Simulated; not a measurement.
**Y2InNi2: one candidate structure**

Where does Y2InNi2 go from the start given, structure listed in a database for this formula (Cmmm, No. 65)?

Computed with an electronic-structure code (DFT PBE, scalar-relativistic, plane waves, PAW, unless a step's input says otherwise).

## 1. Starting point

It takes space group Cmmm (No. 65, orthorhombic). The conventional cell has a = 3.855 Å, b = 14.165 Å, c = 3.719 Å, α = 90.00°, β = 90.00°, γ = 90.00°. Y (site symmetry m2m) is surrounded by 6 Ni at 2.82 to 2.97 Å. In (site symmetry mmm) has 2 Ni at 2.83 Å in its first shell of neighbours. Around Ni (site symmetry m2m) lie 2 Ni at 2.39 Å and 6 Y at 2.82 to 2.97 Å and 1 In at 2.83 Å.

Structure file:

```
CELL_PARAMETERS angstrom
1.92734 -7.08249 0.00000
1.92734 7.08249 0.00000
0.00000 0.00000 3.71883
ATOMIC_POSITIONS crystal
Y 0.36314 0.63686 0.50000
Y 0.63686 0.36314 0.50000
In 0.00000 0.00000 0.00000
Ni 0.79996 0.20004 0.00000
Ni 0.20004 0.79996 0.00000
```

## 2. Probe: one point at the start

File input.yaml:

```yaml
crystal:
  lattice:
    - [1.9273445335, -7.0824911029, 0.0]
    - [1.9273445335, 7.0824911029, 0.0]
    - [0.0, 0.0, 3.71883152]
  atoms:
    - { symbol: "Y", position: [0.3631414, 0.6368586, 0.5] }
    - { symbol: "Y", position: [0.6368586, 0.3631414, 0.5] }
    - { symbol: In, position: [0.0, 0.0, 0.0] }
    - { symbol: Ni, position: [0.79995748, 0.20004252, 0.0], spin: 2.0 }
    - { symbol: Ni, position: [0.20004252, 0.79995748, 0.0], spin: 2.0 }
basis:
  ecutwfc: 420
kpoints:
  mp_grid: { grid: [6, 6, 6] }
hamiltonian:
  xc: pbe
scf:
  occupations: { method: gaussian, width: 0.1 }
  lower_state_search: "off"
output:
  forces: true
  stress: true
  eigenvalues: true
  populations: true
magnetization:
  spin_polarized: true
```

Launch:

```bash
$ dft run input.yaml --threads 1 --pin off --max-ram 2560MiB --backend cpu --events-out ev --progress --plain --runs-dir out
```

The log of the run, cut to the lines that bear on the results:

```text
[...]
SCF converged after 17 iterations
Magnetization: -0.0000 μB (35.5000 up, 35.5000 down)
Absolute magnetization: 0.0000 μB (∫|ρ↑−ρ↓|, with the PAW one-centre terms)
Spin contamination: 0.0000 ħ² per cell (⟨S²⟩ above its minimum at these occupations)
Per-site moments (μB) at R_I (Å): [(-2.139722742795363e-6, 1.1647635129911864), (-2.1397227429231255e-6, 1.1647635129911864), (9.306577563519861e-8, 1.1688594786838984), (1.55092879728067e-6, 0.9863592675002408), (1.550928797184895e-6, 0.9863592675002408)]
Free energy (F): -24977.294892 eV
[...]
E sigma→0 (E₀):  -24977.285912 eV
Entropy (-TS):   -0.017961 eV (-3.592 meV/atom)
Fermi energy:    12.741469 eV
[...]
  atom   2  Y     -0.00000000    -0.10044390    -0.00000000
  atom   3  In    -0.00000000     0.00000000    -0.00000000
  atom   4  Ni    -0.00000000    -0.08811307    -0.00000000
  atom   5  Ni     0.00000000     0.08811307     0.00000000
[...]
--- Stress (GPa, compression-positive) ---
        2.394562      -0.000000      -0.000000
       -0.000000       1.978690       0.000000
       -0.000000       0.000000       0.688545
  P = ⅓ Tr σ = 1.6873 GPa (16.873 kbar)
--- Band table (eV; the first three rows and the last of 104) ---
[...]
--- Löwdin populations: 5 sites ---
  site symbol       q [e]    m [muB]
     0      Y     10.7959    -0.0000
     1      Y     10.7959    -0.0000
     2     In     13.5651    -0.0000
     3     Ni     17.7330     0.0000
     4     Ni     17.7330     0.0000
  spilling = 0.005314 (of n_electrons = 71.000000)
```

Wall time 61 s (1 thread of Arm Neoverse V2, shared host); peak memory 0.62 GiB.

Per atom:

```tsv
atom	Löwdin electrons
Y1	10.80
Y2	10.80
In3	13.57
Ni4	17.73
Ni5	17.73
```

The Löwdin counts miss 0.38 of the 71 electrons, which the atomic orbitals do not span, so they are no charges.

The probe gives pressure 1.7 GPa, largest force 0.10 eV/Å, gap on this mesh none (metal). The gap decides the next run's mesh: 10×10×10 points.

(Part 1 of 3 ends here.)
